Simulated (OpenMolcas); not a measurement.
# Cm⁴⁺ among point charges: CASSCF levels and susceptibility, part 2 of 2

How does a field of 6 point charges split the states of Cm⁴⁺, and what χT follows?

OpenMolcas 26.06; ANO-RCC-VTZP, DKH2, active space 6 electrons in 7 orbitals (5f), orbitals: highest spin of each parity. Surroundings: 6 point charges of -0.5 e arranged as an octahedron (Oh), 2.94 Å from the ion. Earlier steps stand in the parts before.

## (7) State interaction with spin-orbit coupling

The input, a.inp:

```
&RASSI
NrOfJobIphs=3 7 91 72
1 2 3 4 5 6 7
1 2 3 4 5 6 7 8 9 10 11 12 13 14 15 16 17 18 19 20 21 22 23 24 25 26 27
28 29 30 31 32 33 34 35 36 37 38 39 40 41 42 43 44 45 46 47 48 49 50 51
52 53 54 55 56 57 58 59 60 61 62 63 64 65 66 67 68 69 70 71 72 73 74 75
76 77 78 79 80 81 82 83 84 85 86 87 88 89 90 91
1 2 3 4 5 6 7 8 9 10 11 12 13 14 15 16 17 18 19 20 21 22 23 24 25 26 27
28 29 30 31 32 33 34 35 36 37 38 39 40 41 42 43 44 45 46 47 48 49 50 51
52 53 54 55 56 57 58 59 60 61 62 63 64 65 66 67 68 69 70 71 72
IphNames
JOB001
JOB002
JOB003
EJob
SpinOrbit
DIPRint=1.0
SOCoupling=1000.0
Subsets=2
Property=9
'ANGMOM' 1 'ANGMOM' 2 'ANGMOM' 3 'MLTPL  1' 1 'MLTPL  1' 2 'MLTPL  1' 3
'AMFI' 1 'AMFI' 2 'AMFI' 3
SOProperty=3
'ANGMOM' 1 'ANGMOM' 2 'ANGMOM' 3
```

The run is started by

```
OMP_NUM_THREADS=1 MOLCAS_MEM=2252 MOLCAS_PROJECT=a pymolcas a.inp > a.log
```

The program printed:

```text
SPIN-FREE ENERGIES:
  (Shifted by EMIN (a.u.) =     -31190.6723127853)

 SF State       Relative EMIN(au)   Rel lowest level(eV)    D:o, cm**(-1)      L_eff

     1             0.0000000000        0.0000000000              0.0000         3.0
     2             0.0000000000        0.0000000000              0.0000         3.0
     3             0.0000000000        0.0000000000              0.0000         3.0
     4             0.0002977008        0.0081008504             65.3378         3.0
     5             0.0002977008        0.0081008504             65.3378         3.0
     6             0.0002977008        0.0081008504             65.3378         3.0
     7             0.0005971845        0.0162502173            131.0668         3.0
     8             0.0921900642        2.5086194461          20233.3804         2.0
     9             0.0921900642        2.5086194461          20233.3804         2.0
    10             0.0921900642        2.5086194461          20233.3804         2.0
    11             0.0923222687        2.5122169136          20262.3959         2.0
    12             0.0923222687        2.5122169136          20262.3959         2.0
    13             0.1030544486        2.8042544051          22617.8371         8.0
    14             0.1030544486        2.8042544051          22617.8371         8.0
    15             0.1030544486        2.8042544051          22617.8371         8.0
    16             0.1030857061        2.8051049645          22624.6973         8.0
    17             0.1030857061        2.8051049645          22624.6973         8.0
    18             0.1031811466        2.8077020332          22645.6441         8.0
    19             0.1031811466        2.8077020332          22645.6441         8.0
    20             0.1031811466        2.8077020332          22645.6441         8.0
    21             0.1033099396        2.8112066703          22673.9109         8.0
    22             0.1033099396        2.8112066703          22673.9109         8.0
    23             0.1033099396        2.8112066703          22673.9109         8.0
    24             0.1035969880        2.8190176537          22736.9107         8.0
    25             0.1035969880        2.8190176537          22736.9107         8.0
    26             0.1036107647        2.8193925387          22739.9344         8.0
    27             0.1036107647        2.8193925387          22739.9344         8.0
    28             0.1036107647        2.8193925387          22739.9344         8.0
    29             0.1036336662        2.8200157184          22744.9607         8.0
    30             0.1085154772        2.9528565627          23816.3943         4.0
    31             0.1085813253        2.9546483806          23830.8463         4.0
    32             0.1085813253        2.9546483806          23830.8463         4.0
    33             0.1085813253        2.9546483806          23830.8463         4.0
    34             0.1086286295        2.9559355954          23841.2284         4.0
    35             0.1086286295        2.9559355954          23841.2284         4.0
    36             0.1088100281        2.9608717013          23881.0408         4.0
    37             0.1088100281        2.9608717013          23881.0408         4.0
    38             0.1088100281        2.9608717013          23881.0408         4.0
    39             0.1234578575        3.3594594462          27095.8678         5.0
    40             0.1234578575        3.3594594462          27095.8678         5.0
Eigenvalues of complex Hamiltonian:
   -----------------------------------
  (Shifted by EMIN (a.u.) =     -31190.6723127853)

 SO State       Relative EMIN(au)   Rel lowest level(eV)    D:o, cm**(-1)     J-value

     1            -0.0735428243        0.0000000000              0.0000         0.0
     2            -0.0614451209        0.3291952811           2655.1390         0.6
     3            -0.0614451209        0.3291952807           2655.1390         0.6
     4            -0.0614451209        0.3291952806           2655.1390         1.0
     5            -0.0459161398        0.7517603828           6063.3564         1.9
     6            -0.0459161398        0.7517603833           6063.3564         1.1
     7            -0.0458040732        0.7548098688           6087.9522         1.7
     8            -0.0458040733        0.7548098684           6087.9522         1.1
     9            -0.0458040733        0.7548098680           6087.9522         1.8
    10            -0.0322013634        1.1249584604           9073.4019         2.4
    11            -0.0322013635        1.1249584580           9073.4019         2.4
    12            -0.0322013633        1.1249584624           9073.4019         2.4
    13            -0.0320292355        1.1296422983           9111.1796         2.4
    14            -0.0319454093        1.1319233274           9129.5773         2.0
    15            -0.0319454093        1.1319233273           9129.5773         2.0
    16            -0.0319454093        1.1319233274           9129.5773         3.0
    17            -0.0209192192        1.4319612442          11549.5463         3.1
    18            -0.0209192192        1.4319612431          11549.5463         3.5
    19            -0.0209192193        1.4319612418          11549.5463         3.0
    20            -0.0204798410        1.4439173345          11645.9787         2.9
    21            -0.0204798410        1.4439173346          11645.9787         3.5
    22            -0.0204464161        1.4448268716          11653.3146         3.8
    23            -0.0204464161        1.4448268716          11653.3146         3.8
    24            -0.0204464161        1.4448268716          11653.3146         1.6
    25            -0.0204011076        1.4460597798          11663.2587         3.2
    26            -0.0108549272        1.7058245801          13758.4031         4.2
    27            -0.0108549272        1.7058245802          13758.4031         3.9
    28            -0.0108549272        1.7058245802          13758.4031         3.9
    29            -0.0108298039        1.7065082206          13763.9170         3.4
    30            -0.0108298039        1.7065082206          13763.9170         4.6
    31            -0.0107254221        1.7093485949          13786.8262         3.7
    32            -0.0107254221        1.7093485949          13786.8262         4.6
    33            -0.0107254221        1.7093485949          13786.8262         3.7
    34            -0.0106595805        1.7111402344          13801.2767         3.5
    35            -0.0106595805        1.7111402341          13801.2767         3.5
    36            -0.0106595805        1.7111402344          13801.2767         4.8
    37            -0.0037231798        1.8998893134          15323.6407         5.5
    38            -0.0037231798        1.8998893129          15323.6407         4.0
    39            -0.0037171506        1.9000533772          15324.9640         3.9
    40            -0.0037171506        1.9000533779          15324.9640         5.7
    41            -0.0037171506        1.9000533772          15324.9640         4.7
Weights of the five most important spin-orbit-free states for each spin-orbit state.

 SO State  Total energy (au)           Spin-free states, spin, and weights
 -------------------------------------------------------------------------------------------------------
    1        -0.073543       1 3.0  0.0826    3 3.0  0.0826    2 3.0  0.0826    5 3.0  0.0815    4 3.0  0.0815
    2        -0.061445       2 3.0  0.1504    3 3.0  0.1497   12 2.0  0.1025    6 3.0  0.1016   10 2.0  0.0997
    3        -0.061445       1 3.0  0.1495    6 3.0  0.1021    5 3.0  0.0993    7 3.0  0.0972    4 3.0  0.0952
    4        -0.061445       1 3.0  0.1506    4 3.0  0.1024    5 3.0  0.1013    7 3.0  0.0972    6 3.0  0.0929
    5        -0.045916       1 3.0  0.1981    2 3.0  0.1703    3 3.0  0.1701    5 3.0  0.1647    4 3.0  0.0785
    6        -0.045916       3 3.0  0.1889    2 3.0  0.1887    1 3.0  0.1609    6 3.0  0.1453    4 3.0  0.1173
    7        -0.045804       7 3.0  0.1902    5 3.0  0.1626    6 3.0  0.1465    2 3.0  0.1305    4 3.0  0.0833
    8        -0.045804       7 3.0  0.1902    4 3.0  0.1881    3 3.0  0.1817    5 3.0  0.1647    2 3.0  0.0455
    9        -0.045804       6 3.0  0.2063    7 3.0  0.1902    1 3.0  0.1499    4 3.0  0.1210    2 3.0  0.0725
   10        -0.032201       1 3.0  0.1550    2 3.0  0.1534    7 3.0  0.1497    3 3.0  0.1472    5 3.0  0.1345
   11        -0.032201       3 3.0  0.1541    1 3.0  0.1512    2 3.0  0.1503    7 3.0  0.1497    6 3.0  0.1430
   12        -0.032201       3 3.0  0.1543    2 3.0  0.1519    7 3.0  0.1497    1 3.0  0.1494    5 3.0  0.1012
```

Time for these steps: 1.9 min (1 thread of Arm Neoverse V1, shared host).

States without spin-orbit coupling:

```tsv
state	degeneracy	E (cm-1)	free-ion L (%)
7T1	3	0	F (100)
7T2	3	65	F (100)
7A2	1	131	F (100)
5T2	3	20233	D (100)
5E	2	20262	D (100)
5T2	3	22618	L (100)
5E	2	22625	L (100)
5T1	3	22646	L (100)
5T2	3	22674	L (100)
5E	2	22737	L (100)
5T1	3	22740	L (100)
5A1	1	22745	L (100)
5A1	1	23816	G (100)
5T1	3	23831	G (100)
5E	2	23841	G (100)
5T2	3	23881	G (100)
5T1	3	27096	H (100)
5T2	3	27123	H (100)
5E	2	27180	H (100)
5T1	3	27192	H (100)
5A2	1	30786	I (100)
5T2	3	30787	I (100)
5E	2	30788	I (100)
5T2	3	30809	I (100)
```

With spin-orbit coupling:

```json
{"E (cm-1)": "0.0", "Degeneracy": "1", "Label": "A1", "2S+1": "7", "J": "0.00", "abs mJ (%)": "0 (100)"}
{"E (cm-1)": "2655", "Degeneracy": "3", "Label": "T1", "2S+1": "7", "J": "1.00", "abs mJ (%)": "1 (67)"}
{"E (cm-1)": "6063", "Degeneracy": "2", "Label": "E", "2S+1": "7", "J": "2.00", "abs mJ (%)": "2 (50)"}
{"E (cm-1)": "6088", "Degeneracy": "3", "Label": "T2", "2S+1": "7", "J": "2.00", "abs mJ (%)": "1 (67)"}
{"E (cm-1)": "9073", "Degeneracy": "3", "Label": "T2", "2S+1": "7", "J": "3.00", "abs mJ (%)": "1 (42)"}
{"E (cm-1)": "9111", "Degeneracy": "1", "Label": "A2", "2S+1": "7", "J": "3.00", "abs mJ (%)": "2 (100)"}
{"E (cm-1)": "9130", "Degeneracy": "3", "Label": "T1", "2S+1": "7", "J": "3.00", "abs mJ (%)": "3 (42)"}
{"E (cm-1)": "11550", "Degeneracy": "3", "Label": "T2", "2S+1": "7", "J": "4.00", "abs mJ (%)": "3 (58)"}
{"E (cm-1)": "11646", "Degeneracy": "2", "Label": "E", "2S+1": "7", "J": "4.00", "abs mJ (%)": "2 (50)"}
{"E (cm-1)": "11653", "Degeneracy": "3", "Label": "T1", "2S+1": "7", "J": "4.00", "abs mJ (%)": "1 (58)"}
{"E (cm-1)": "11663", "Degeneracy": "1", "Label": "A1", "2S+1": "7", "J": "4.00", "abs mJ (%)": "0 (58)"}
{"E (cm-1)": "13758", "Degeneracy": "3", "Label": "T1", "2S+1": "7", "J": "5.00", "abs mJ (%)": "3 (58)"}
{"E (cm-1)": "13764", "Degeneracy": "2", "Label": "E", "2S+1": "7", "J": "5.00", "abs mJ (%)": "2 (50)"}
{"E (cm-1)": "13787", "Degeneracy": "3", "Label": "T2", "2S+1": "7", "J": "5.00", "abs mJ (%)": "2 (33)"}
{"E (cm-1)": "13801", "Degeneracy": "3", "Label": "T1", "2S+1": "7", "J": "5.00", "abs mJ (%)": "5 (35)"}
{"E (cm-1)": "15324", "Degeneracy": "2", "Label": "E", "2S+1": "7", "J": "6.00", "abs mJ (%)": "0 (44)"}
{"E (cm-1)": "15325", "Degeneracy": "3", "Label": "T2", "2S+1": "7", "J": "6.00", "abs mJ (%)": "1 (54)"}
{"E (cm-1)": "15331", "Degeneracy": "1", "Label": "A2", "2S+1": "7", "J": "6.00", "abs mJ (%)": "2 (69)"}
{"E (cm-1)": "15350", "Degeneracy": "3", "Label": "T2", "2S+1": "7", "J": "6.00", "abs mJ (%)": "5 (40)"}
{"E (cm-1)": "15358", "Degeneracy": "3", "Label": "T1", "2S+1": "7", "J": "6.00", "abs mJ (%)": "4 (33)"}
{"E (cm-1)": "15365", "Degeneracy": "1", "Label": "A1", "2S+1": "7", "J": "6.00", "abs mJ (%)": "4 (87)"}
{"E (cm-1)": "18597", "Degeneracy": "1", "Label": "A1", "2S+1": "7", "J": "0.00", "abs mJ (%)": "0 (100)"}
{"E (cm-1)": "22485", "Degeneracy": "3", "Label": "T1", "2S+1": "5", "J": "1.00", "abs mJ (%)": "1 (67)"}
{"E (cm-1)": "28625", "Degeneracy": "3", "Label": "T2", "2S+1": "5", "J": "2.00", "abs mJ (%)": "1 (67)"}
```

The table of states holds 24 of 69 computed; the rest, higher up, is left out.

Powder χT (cm³ K/mol): 0.00 at 2 K, 0.00 at 5 K, 0.01 at 10 K, 0.01 at 20 K, 0.03 at 50 K, 0.06 at 100 K, 0.09 at 150 K, 0.12 at 200 K, 0.15 at 250 K, 0.18 at 300 K.

Orbitals of the lowest block (energies include the constant potential of the surroundings):

```tsv
shell	space	energy (hartree)	mean occupation	⟨r²⟩ (bohr²)
1s	inactive	-4726.9169	2.000	0.000203
2s	inactive	-907.5995	2.000	0.00336
2p	inactive	-751.0260	6.000	0.00305
3s	inactive	-236.5130	2.000	0.0219
3p	inactive	-192.7261	6.000	0.0237
3d	inactive	-153.6875	10.000	0.0201
4s	inactive	-64.3447	2.000	0.101
4p	inactive	-49.7692	6.000	0.117
4d	inactive	-34.8013	10.000	0.128
4f	inactive	-19.6532	14.000	0.125
5s	inactive	-15.9789	2.000	0.427
5p	inactive	-11.2509	6.000	0.536
5d	inactive	-6.0289	10.000	0.737
5f	RAS2		6.000	1.49
6s	inactive	-3.3347	2.000	2.03
6p	inactive	-2.0244	6.000	2.88
```

## (8) Results

This closing draws on all 2 parts.

| quantity | value |
| --- | --- |
| method | CASSCF |
| spin-free ground state | 7T1, 3-fold in its orbital part |
| first state of the same spin within the active space | 7T2 at 65.3 cm⁻¹ |
| lowest level | 1-fold A1 |
| next level | 2655.1 cm⁻¹ |
| χT at 300 K | 0.18 cm³ K/mol |
| effective moment at 300 K | 1.20 μB |

In words: The spin-free ground state (7T1) comes to 100 % from free-ion F terms and keeps the highest spin of the shell. The quintets, triplets, singlets rest on orbitals optimised for another spin in at least one step, which raises them against the optimised states. Not all states of the active space went into the spin-orbit step. High states of lower spin are left out of the spin-orbit mixing, so the order of close 5f levels may be wrong. This is an electrostatic model: the charges have no orbitals.
